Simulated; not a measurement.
# YC2: structure types compared, part 2 of 3

2 trial structures of YC2 are relaxed, then compared.

DFT PBE, scalar-relativistic, plane waves, PAW. The steps go on from the part before.

### 8 Rough relaxation on the coarse mesh (candidate B)

input.yaml reads:

```yaml
crystal:
  lattice:
    - [-1.365816813, 1.8942101873, 4.0782361345]
    - [1.365816813, -1.8942101873, 4.0782361345]
    - [1.365816813, 1.8942101873, -4.0782361345]
  atoms:
    - { symbol: "Y", position: [0.0, 0.0, 0.0] }
    - { symbol: C, position: [0.334, 0.334, 0.0] }
    - { symbol: C, position: [0.666, 0.666, 0.0] }
basis:
  ecutwfc: 420
kpoints:
  mp_grid: { grid: [8, 8, 8] }
hamiltonian:
  xc: pbe
scf:
  occupations: { method: gaussian, width: 0.1 }
  lower_state_search: "off"
output:
  forces: true
  stress: true
  eigenvalues: true
relax:
  adjacent_minimum: "off"
  f_tol: 0.04
  max_steps: 70
  cell: { stress_tol: 0.4 }
```

Started as:

```
$ dft run input.yaml --threads 1 --pin off --max-ram 2560MiB --backend cpu --events-out ev --progress --plain --runs-dir out
```

Output:

```text
Warning: RAYON_NUM_THREADS=1 ignored (pool sized by the plan → 1); use --threads N
basis.fft_grid_basis auto: the FFT boxes are laid along the combinations [[1, 0, 1], [0, 1, 1], [0, 0, 1]] of the cell's own vectors, 3.788, 2.732 and 4.700 Å long. The dense box has 27×20×32 points. Along the cell's own vectors, as sized, it would have 32×32×32, 1.90 times as many. Of the 8 symmetry operations that the crystal satisfies within crystal.symmetry.tolerance (time reversal apart; of a slab, those that keep its plane) the dense box along the cell's own vectors carries 8, and the one as laid loses 6 of those. basis.fft_grid_basis: typed keeps the cell's own vectors: state it where this run's energies or levels are differenced outside the engine with another run's, or held beside a run that keeps those vectors.
Engine: dft, aarch64-unknown-linux-gnu
Pseudopotentials: kind: paw
Pseudopotential: Y, paw, valence charge 11, recommended cutoff 420 eV (normal), Y.paw
Pseudopotential: C, paw, valence charge 4, recommended cutoff 420 eV (normal), C.paw
Functional definition: PBE
  parameter kappa = 0.804
  parameter beta = 0.06672455060314922
  exchange = pbe_x(kappa = kappa, mu = beta*pi^2/3)
  correlation = pbe_c(beta = beta)
Crystal: 3 atoms, lattice volume = 42.204 Å³
Basis set: ecut = 420 eV, 835 PW (Γ), FFT grids on a1+a3, a2+a3, a3, exchange–correlation on 54×40×64 points (8 copies of the dense FFT grid, shifted against one another)
Bands: 14, of which v1, the nominal top of the filled ones, is band 10 counted from 1 (9 counted from 0)
Symmetry: 8 space group operations
Space group: Immm (ITA 71), of the structure as read, at distance tolerance 3.5e-5 Å
k-points: 95 of 512
Non-local potential: Y, projectors of the file, l = 0: 3, l = 1: 2, l = 2: 2, l = 3: 1
Non-local potential: C, projectors of the file, l = 0: 2, l = 1: 2, l = 2: 1
PAW form: soft (Blöchl's): semilocal exchange-correlation on the pseudo side does not see the compensation charge
PAW one-centre angular grid: Y, 590 points (default); XC on 64 Gauss nodes
PAW one-centre angular grid: C, 110 points (default); XC on 64 Gauss nodes
Initial density: superposition of atomic densities (neutral atoms: chi_scale 0, normalization atom), corrected by the library's trained network
Initial wavefunctions: pseudopotential atomic-orbital guess
Functional: x = pbe(κ = 0.804, μ = 0.2195149727645171), c = pbe(β = 0.06672455060314922)
SCF iter   1: F=—  HF=-4343.869820 eV  |F-HF|=—  |Δ(HF+E_count)|=         —  Δρ=6.76e-3  dr2=1.33e-2  ethr=1.77e-3  ⟨swp⟩=5.5  Hψ=6472  notcnv=0
preconditioner: auto → none  [metal: Δε(μ)=0.045 eV  Ē_g=13.188 eV  σ=0.100 eV  W_gap=0.25  n_scr=6 (ndim 8)  ℏωp=23.6 eV  f_vac=0.000  D(μ)=2.21/eV (n_scr^D=18)  sad-step TF]
SCF iter   2: F=—  HF=-4343.867039 eV  |F-HF|=—  |Δ(HF+E_count)|=   2.78e-3  Δρ=3.66e-3  dr2=4.19e-3  ethr=6.98e-5  ⟨swp⟩=1.4  Hψ=2247  notcnv=0
SCF iter   3: F=—  HF=-4343.866419 eV  |F-HF|=—  |Δ(HF+E_count)|=   6.19e-4  Δρ=4.14e-4  dr2=9.78e-5  ethr=2.20e-5  ⟨swp⟩=2.4  Hψ=1820  notcnv=0
SCF iter   4: F=—  HF=-4343.866417 eV  |F-HF|=—  |Δ(HF+E_count)|=   2.73e-6  Δρ=2.15e-4  dr2=3.06e-5  ethr=5.15e-7  ⟨swp⟩=2.3  Hψ=1898  notcnv=0
SCF iter   5: F=—  HF=-4343.866413 eV  |F-HF|=—  |Δ(HF+E_count)|=   3.77e-6  Δρ=9.12e-5  dr2=5.70e-6  ethr=1.61e-7  ⟨swp⟩=1.1  Hψ=1326  notcnv=0
SCF iter   6: F=—  HF=-4343.866412 eV  |F-HF|=—  |Δ(HF+E_count)|=   9.90e-7  Δρ=2.81e-5  dr2=6.12e-7  ethr=3.00e-8  ⟨swp⟩=1.4  Hψ=1389  notcnv=0
SCF iter   7: F=-4343.866412 eV  HF=-4343.866412 eV  |F-HF|=1.51e-8  |Δ(HF+E_count)|=   1.32e-7  Δρ=4.69e-6  dr2=1.81e-8  ethr=5.26e-10  ⟨swp⟩=5.1  Hψ=4689  notcnv=0
SCF 1 converged in 7 iterations: F = -4343.866412 eV  dr2 = 1.81e-8
relax step   1: F+E_penalty+E_count = -4343.86641182 eV  Δ(F+E_penalty+E_count) = +0.000e0 eV  max|allowed force component| = 3.883e-1 eV/Å  Δτ_max = 0.0000 Å  P = -8.513 GPa  Ω = 42.204 Å³  (7 SCF iters, dr2 threshold 1.00e-7 eV, accepted)
Crystal: 3 atoms, lattice volume = 39.798 Å³
Basis set: ecut = 420 eV, 779 PW (Γ), FFT grids on a1+a3, a2+a3, a3, exchange–correlation on 54×40×64 points (8 copies of the dense FFT grid, shifted against one another)
Initial density: handed on by an earlier stage of this run
Initial wavefunctions: those handed on with the density
iter 1 solved again at ethr=2.79e-4 eV; its pass at ethr=3.10e-3 eV (dr2=5.31e-2 eV) is discarded
SCF iter   1: F=—  HF=-4344.346666 eV  |F-HF|=—  |Δ(HF+E_count)|=         —  Δρ=1.00e-2  dr2=5.28e-2  ethr=2.79e-4  ⟨swp⟩=1.0  Hψ=10271  notcnv=0
preconditioner: auto → Kerker (q_TF=auto, 2.412 Å⁻¹)  [metal: Δε(μ)=0.005 eV  Ē_g=13.391 eV  σ=0.100 eV  W_gap=0.03  n_scr=10 (ndim 8)  ℏωp=24.3 eV  f_vac=0.000  D(μ)=2.39/eV (n_scr^D=32)]
SCF iter   2: F=—  HF=-4344.338777 eV  |F-HF|=—  |Δ(HF+E_count)|=   7.89e-3  Δρ=5.08e-3  dr2=1.33e-2  ethr=2.78e-4  ⟨swp⟩=1.0  Hψ=1330  notcnv=0
SCF iter   3: F=—  HF=-4344.336336 eV  |F-HF|=—  |Δ(HF+E_count)|=   2.44e-3  Δρ=6.91e-4  dr2=1.75e-4  ethr=7.02e-5  ⟨swp⟩=2.2  Hψ=1923  notcnv=0
SCF iter   4: F=—  HF=-4344.336347 eV  |F-HF|=—  |Δ(HF+E_count)|=   1.10e-5  Δρ=1.24e-4  dr2=8.03e-6  ethr=9.20e-7  ⟨swp⟩=2.3  Hψ=2144  notcnv=0
iter 5 did not close the SCF: its close was put off for the readings that it lacked (scf_convergence_deferred on its scf_iter line)
SCF iter   5: F=-4344.336346 eV  HF=-4344.336346 eV  |F-HF|=6.19e-8  |Δ(HF+E_count)|=   4.95e-7  Δρ=2.40e-5  dr2=2.84e-7  ethr=4.23e-8  ⟨swp⟩=2.6  Hψ=2140  notcnv=0
SCF iter   6: F=-4344.336346 eV  HF=-4344.336346 eV  |F-HF|=3.39e-9  |Δ(HF+E_count)|=   8.11e-9  Δρ=5.07e-6  dr2=1.41e-8  ethr=1.49e-9  ⟨swp⟩=2.2  Hψ=4779  notcnv=0
SCF 2 converged in 6 iterations: F = -4344.336346 eV  dr2 = 1.41e-8
relax step   2: F+E_penalty+E_count = -4344.33634602 eV  Δ(F+E_penalty+E_count) = -4.699e-1 eV  max|allowed force component| = 4.121e-1 eV/Å  Δτ_max = 0.0363 Å  P = -1.957 GPa  Ω = 39.798 Å³  energy of the carried Pulay correction = +3.547e-3 eV  (6 SCF iters, dr2 threshold 3.00e-7 eV, accepted)
Crystal: 3 atoms, lattice volume = 38.989 Å³
Basis set: ecut = 420 eV, 757 PW (Γ), FFT grids on a1+a3, a2+a3, a3, exchange–correlation on 54×40×64 points (8 copies of the dense FFT grid, shifted against one another)
iter 1 solved again at ethr=4.04e-4 eV; its pass at ethr=3.10e-3 eV (dr2=7.68e-2 eV) is discarded
SCF iter   1: F=—  HF=-4344.923084 eV  |F-HF|=—  |Δ(HF+E_count)|=         —  Δρ=1.60e-2  dr2=7.66e-2  ethr=4.04e-4  ⟨swp⟩=1.0  Hψ=10536  notcnv=0
preconditioner: auto → Kerker (q_TF=auto, 2.420 Å⁻¹)  [metal: Δε(μ)=0.040 eV  Ē_g=13.590 eV  σ=0.100 eV  W_gap=0.22  n_scr=10 (ndim 8)  ℏωp=24.5 eV  f_vac=0.000  D(μ)=2.93/eV (n_scr^D=34)]
SCF iter   2: F=—  HF=-4344.912638 eV  |F-HF|=—  |Δ(HF+E_count)|=   1.04e-2  Δρ=8.35e-3  dr2=2.05e-2  ethr=4.03e-4  ⟨swp⟩=1.0  Hψ=1330  notcnv=0
SCF iter   3: F=—  HF=-4344.909635 eV  |F-HF|=—  |Δ(HF+E_count)|=   3.00e-3  Δρ=1.13e-3  dr2=5.08e-4  ethr=1.08e-4  ⟨swp⟩=2.3  Hψ=1700  notcnv=0
SCF iter   4: F=—  HF=-4344.909643 eV  |F-HF|=—  |Δ(HF+E_count)|=   7.72e-6  Δρ=1.97e-4  dr2=1.26e-5  ethr=2.67e-6  ⟨swp⟩=2.4  Hψ=2179  notcnv=0
SCF iter   5: F=—  HF=-4344.909637 eV  |F-HF|=—  |Δ(HF+E_count)|=   6.18e-6  Δρ=3.14e-5  dr2=3.73e-7  ethr=6.64e-8  ⟨swp⟩=2.5  Hψ=1988  notcnv=0
SCF iter   6: F=-4344.909637 eV  HF=-4344.909637 eV  |F-HF|=2.98e-9  |Δ(HF+E_count)|=   5.24e-9  Δρ=7.09e-6  dr2=2.34e-8  ethr=1.58e-9  ⟨swp⟩=5.0  Hψ=5878  notcnv=0
SCF 3 converged in 6 iterations: F = -4344.909637 eV  dr2 = 2.34e-8
relax step   3: F+E_penalty+E_count = -4344.90963666 eV  Δ(F+E_penalty+E_count) = -5.733e-1 eV  max|allowed force component| = 2.106e0 eV/Å  Δτ_max = 0.0811 Å  P = +2.373 GPa  Ω = 38.989 Å³  energy of the carried Pulay correction = +4.786e-3 eV  (6 SCF iters, dr2 threshold 3.00e-7 eV, accepted)
[... from here on, the SCF cycles and remarks between the steps are left out ...]
relax step   4: F+E_penalty+E_count = -4346.82233317 eV  Δ(F+E_penalty+E_count) = -1.913e0 eV  max|allowed force component| = 5.183e0 eV/Å  Δτ_max = 0.1525 Å  P = +0.513 GPa  Ω = 38.816 Å³  energy of the carried Pulay correction = +5.054e-3 eV  (6 SCF iters, dr2 threshold 3.00e-7 eV, accepted)
relax step   5: F+E_penalty+E_count = -4349.54034221 eV  Δ(F+E_penalty+E_count) = -2.718e0 eV  max|allowed force component| = 5.700e0 eV/Å  Δτ_max = 0.1609 Å  P = +1.549 GPa  Ω = 38.101 Å³  energy of the carried Pulay correction = +6.176e-3 eV  (6 SCF iters, dr2 threshold 3.00e-7 eV, accepted)
relax step   6: F+E_penalty+E_count = -4350.18695275 eV  Δ(F+E_penalty+E_count) = -6.466e-1 eV  max|allowed force component| = 9.815e0 eV/Å  Δτ_max = 0.1564 Å  P = +29.379 GPa  Ω = 37.145 Å³  energy of the carried Pulay correction = +7.707e-3 eV  (7 SCF iters, dr2 threshold 3.00e-7 eV, accepted)
relax step   7: F+E_penalty+E_count = -4350.89480828 eV  Δ(F+E_penalty+E_count) = -7.079e-1 eV  max|allowed force component| = 2.634e0 eV/Å  Δτ_max = 0.1111 Å  P = -0.149 GPa  Ω = 39.651 Å³  energy of the carried Pulay correction = +3.770e-3 eV  (7 SCF iters, dr2 threshold 3.00e-7 eV, accepted)
relax step   8: F+E_penalty+E_count = -4351.06204766 eV  Δ(F+E_penalty+E_count) = -1.672e-1 eV  max|allowed force component| = 7.891e-1 eV/Å  Δτ_max = 0.0136 Å  P = -0.051 GPa  Ω = 40.673 Å³  energy of the carried Pulay correction = +2.232e-3 eV  (6 SCF iters, dr2 threshold 3.00e-7 eV, accepted)
relax step   9: F+E_penalty+E_count = -4351.07179332 eV  Δ(F+E_penalty+E_count) = -9.746e-3 eV  max|allowed force component| = 8.794e-2 eV/Å  Δτ_max = 0.0095 Å  P = -0.175 GPa  Ω = 41.124 Å³  energy of the carried Pulay correction = +1.566e-3 eV  (5 SCF iters, dr2 threshold 3.00e-7 eV, accepted)
relax step  10: F+E_penalty+E_count = -4351.07217661 eV  Δ(F+E_penalty+E_count) = -3.833e-4 eV  max|allowed force component| = 6.080e-3 eV/Å  Δτ_max = 0.0016 Å  P = +0.008 GPa  Ω = 41.027 Å³  energy of the carried Pulay correction = +1.709e-3 eV  (3 SCF iters, dr2 threshold 3.00e-7 eV, accepted)
relax step  11: F+E_penalty+E_count = -4351.17920795 eV  Δ(F+E_penalty+E_count) = -1.070e-1 eV  max|allowed force component| = 4.499e-2 eV/Å  Δτ_max = 0.0000 Å  P = +1.853 GPa  Ω = 41.027 Å³  stress off target by 5.26e0 GPa  SCF on the basis re-selected at this cell (its energy is not comparable with the rows above)  (6 SCF iters)
relax step  12: F+E_penalty+E_count = -4351.19867702 eV  Δ(F+E_penalty+E_count) = -1.947e-2 eV  max|allowed force component| = 7.931e-2 eV/Å  Δτ_max = 0.0004 Å  P = +0.586 GPa  Ω = 41.643 Å³  energy of the carried Pulay correction = -9.401e-4 eV  (5 SCF iters, dr2 threshold 3.00e-7 eV, accepted)
relax step  13: F+E_penalty+E_count = -4351.20021032 eV  Δ(F+E_penalty+E_count) = -1.533e-3 eV  max|allowed force component| = 7.329e-3 eV/Å  Δτ_max = 0.0019 Å  P = -0.011 GPa  Ω = 41.892 Å³  energy of the carried Pulay correction = -1.328e-3 eV  (5 SCF iters, dr2 threshold 3.00e-7 eV, accepted)
relax step  14: F+E_penalty+E_count = -4351.20070387 eV  Δ(F+E_penalty+E_count) = -4.935e-4 eV  max|allowed force component| = 7.144e-4 eV/Å  Δτ_max = 0.0006 Å  P = -0.003 GPa  Ω = 41.867 Å³  energy of the carried Pulay correction = -1.283e-3 eV  (3 SCF iters, dr2 threshold 3.00e-7 eV, accepted)
Basis set: ecut = 420 eV, 815 PW (Γ), FFT grids on a1+a3, a2+a3, a3, exchange–correlation on 50×50×60 points (8 copies of the dense FFT grid, shifted against one another)
iter 1 solved again at ethr=1.86e-7 eV; its pass at ethr=3.10e-3 eV (dr2=3.54e-5 eV) is discarded
SCF iter   1: F=—  HF=-4351.202649 eV  |F-HF|=—  |Δ(HF+E_count)|=         —  Δρ=1.54e-4  dr2=1.58e-6  ethr=1.86e-7  ⟨swp⟩=3.7  Hψ=10547  notcnv=0
preconditioner: auto → Kerker (q_TF=auto, 2.392 Å⁻¹)  [metal: Δε(μ)=0.019 eV  Ē_g=15.426 eV  σ=0.100 eV  W_gap=0.11  n_scr=10 (ndim 8)  ℏωp=23.7 eV  f_vac=0.000  D(μ)=0.80/eV (n_scr^D=0)]
SCF iter   2: F=—  HF=-4351.202651 eV  |F-HF|=—  |Δ(HF+E_count)|=   2.61e-6  Δρ=8.31e-5  dr2=4.40e-7  ethr=8.34e-9  ⟨swp⟩=2.2  Hψ=1781  notcnv=0
SCF iter   3: F=—  HF=-4351.202654 eV  |F-HF|=—  |Δ(HF+E_count)|=   2.40e-6  Δρ=7.19e-6  dr2=1.41e-8  ethr=2.31e-9  ⟨swp⟩=2.0  Hψ=1856  notcnv=0
SCF iter   4: F=-4351.202654 eV  HF=-4351.202654 eV  |F-HF|=1.56e-10  |Δ(HF+E_count)|=   1.04e-8  Δρ=1.69e-6  dr2=1.44e-9  ethr=1.01e-11  ⟨swp⟩=5.9  Hψ=5650  notcnv=0
SCF 15 converged in 4 iterations: F = -4351.202654 eV  dr2 = 1.44e-9
relax step  15: F+E_penalty+E_count = -4351.20265369 eV  Δ(F+E_penalty+E_count) = -1.950e-3 eV  max|allowed force component| = 1.400e-3 eV/Å  Δτ_max = 0.0000 Å  P = +0.057 GPa  Ω = 41.867 Å³  stress off target by 1.54e-1 GPa  SCF on the basis re-selected at this cell (its energy is not comparable with the rows above)  (4 SCF iters)
basis re-selected at this cell: Δ(F+E_penalty+E_count) = -1.950e-3 eV, ΔP = +0.060 GPa vs the last step (what re-selecting the basis moved, of the pressure what is left beyond the Pulay correction that the steps carried, after the strain that the cell walked since its last selection, with what the two solves' SCF thresholds leave and, on support functions, any second-order correction that the steps lacked; it is no measure of the basis error at this ecutwfc). The dense FFT grid was sized anew with the basis: this SCF ran on 25×25×30 points, the steps before it on 25×24×27, so part of this shift can come from that change (see relax.cell in the input reference). This SCF's stress stands 1.54e-1 GPa from its target on what of the cell is left free (relax.cell.stress_tol is 4.00e-1 GPa) and its largest allowed force component is 1.40e-3 eV/Å (relax.f_tol is 4.00e-2 eV/Å): within both
SCF converged after 4 iterations
Free energy (F): -4351.202654 eV
Harris-Foulkes:  -4351.202654 eV  (|F-HF|=1.56e-10)
Internal energy: -4351.198661 eV  (E = F + TS)
E sigma→0 (E₀):  -4351.200657 eV
Entropy (-TS):   -0.003993 eV (-1.331 meV/atom)
Fermi energy:    10.881599 eV
--- Per-component energies (eV) ---
  E_band       = -84.863628
  E_kinetic    = 480.687249
  E_local      = -713.310784  (includes V_loc(G=0)·N_el)
  E_nonlocal   = 104.939741
  E_hartree    = 213.352951
  E_xc         = -269.814201
  E_vxc        = -318.539716  (∫ρ·V_xc dr)
  E_paw        = -3022.900928  (= ΣΔE_a)
  E_vpaw       = -65.345950  (= ΣTr[D̂ρ^β])
  E_aug_tail   = 0.000018  (compensation charges beyond the density's cutoff)
  E_ewald      = -1144.152707
  E_smearing   = -0.003993  (= −TS)
  E_closure    = 0.000000  (closes the sum)
  Σ components = -4351.202654   (vs F -4351.202654, Δ=0.00e0)
--- Forces (eV/Å), atoms counted from 1 ---
  atom   1  Y      0.00000000     0.00000000     0.00000000
  atom   2  C      0.00000000    -0.00000000     0.00140001
  atom   3  C     -0.00000000     0.00000000    -0.00140001
  max |Σ_I F_I| component: 5.55e-17 eV/Å
--- Stress (GPa, compression-positive) ---
        0.154126       0.000000       0.000000
        0.000000       0.001384      -0.000000
        0.000000      -0.000000       0.015343
  P = ⅓ Tr σ = 0.0570 GPa (0.570 kbar)
--- Band table (eV; the first three rows and the last of 95) ---
  k-point 0: bands = ["-31.7571", "-11.7338", "-11.7332", "-11.5371", "-4.6654", "5.1426", "6.0476", "7.6297", "7.6357", "10.3809", "10.3982", "11.3717", "13.3785", "13.8391"]
  k-point 1: bands = ["-31.7500", "-11.8106", "-11.7661", "-11.5496", "-4.4679", "5.1406", "5.7825", "6.8804", "7.4180", "9.9175", "11.2515", "12.1514", "13.7544", "15.2543"]
  k-point 2: bands = ["-31.7331", "-11.9528", "-11.8445", "-11.5802", "-4.1809", "4.9870", "5.4155", "6.5300", "7.1575", "9.0295", "13.2729", "13.8770", "14.2770", "15.6601"]
  k-point 94: bands = ["-31.7346", "-11.8408", "-11.8009", "-11.7999", "-4.3125", "3.7055", "6.9367", "6.9457", "8.1167", "10.0925", "14.4686", "14.8524", "14.8641", "14.9700"]
--- Relaxed structure (13 steps of the walk, 13 accepted, 2 SCFs on fresh bases) ---
  F+E_penalty+E_count = -4351.20265369 eV   max|allowed force component| = 1.400e-3 eV/Å   (the final SCF, on the basis selected at the relaxed cell)
  cell:  # Å, volume = 41.8674 Å³
    - [-1.8378650773229115, 1.840674165674216, 3.0940332613432817]
    - [1.8378650773229115, -1.840674165674216, 3.0940332613432817]
    - [1.8378650773229115, 1.840674165674216, -3.0940332613432817]
  atoms:
    - { symbol: Y, position: [2.126806073466227e-19, 2.126806073466227e-19, -9.531990351274964e-36] }
    - { symbol: C, position: [0.3948978228797368, 0.3948978228797368, -6.354660234183309e-36] }
    - { symbol: C, position: [0.6051021771202634, 0.6051021771202634, 1.5886650585458274e-35] }
```

It took 47 s on 1 thread of Arm Neoverse V2, shared host; peak memory 0.35 GiB.

Relaxation path:

```
step  energy from step 1 (eV/cell)  largest force component (eV/Å)  pressure (GPa)  volume (Å³)
   1                        0.0000                          0.3883           -8.51        42.20
   2                       -0.4699                          0.4121           -1.96        39.80
   3                       -1.0432                          2.1059            2.37        38.99
   4                       -2.9559                          5.1826            0.51        38.82
   5                       -5.6739                          5.7004            1.55        38.10
   6                       -6.3205                          9.8150           29.38        37.15
   7                       -7.0284                          2.6344           -0.15        39.65
   8                       -7.1956                          0.7891           -0.05        40.67
   9                       -7.2054                          0.0879           -0.17        41.12
  10                       -7.2058                          0.0061            0.01        41.03
  11                       -7.3128                          0.0450            1.85        41.03
  12                       -7.3323                          0.0793            0.59        41.64
  13                       -7.3338                          0.0073           -0.01        41.89
  14                       -7.3343                          0.0007            0.00        41.87
  15                       -7.3362                          0.0014            0.06        41.87
```

Step 1 is the start. Steps 11, 15 each repeat the geometry before them on a plane-wave basis chosen anew, so the energy can jump there without any move.

Lengths and angles in the start's conventional setting:

|  | before | after | change |
| --- | --- | --- | --- |
| a (Å) | 2.732 | 3.676 | +34.6 % |
| b (Å) | 3.788 | 3.681 | -2.8 % |
| c (Å) | 8.156 | 6.188 | -24.1 % |
| volume (Å³/atom) | 14.07 | 13.96 | -0.8 % |
| shortest distance (Å) | 2.699 | 1.301 | -51.8 % |
| space group (0.01 Å) | Immm | I4/mmm | changed |

Forces and stress were held to the start's 8 operations: a distortion of lower symmetry was not tested.

(Part 2 of 3 ends here.)
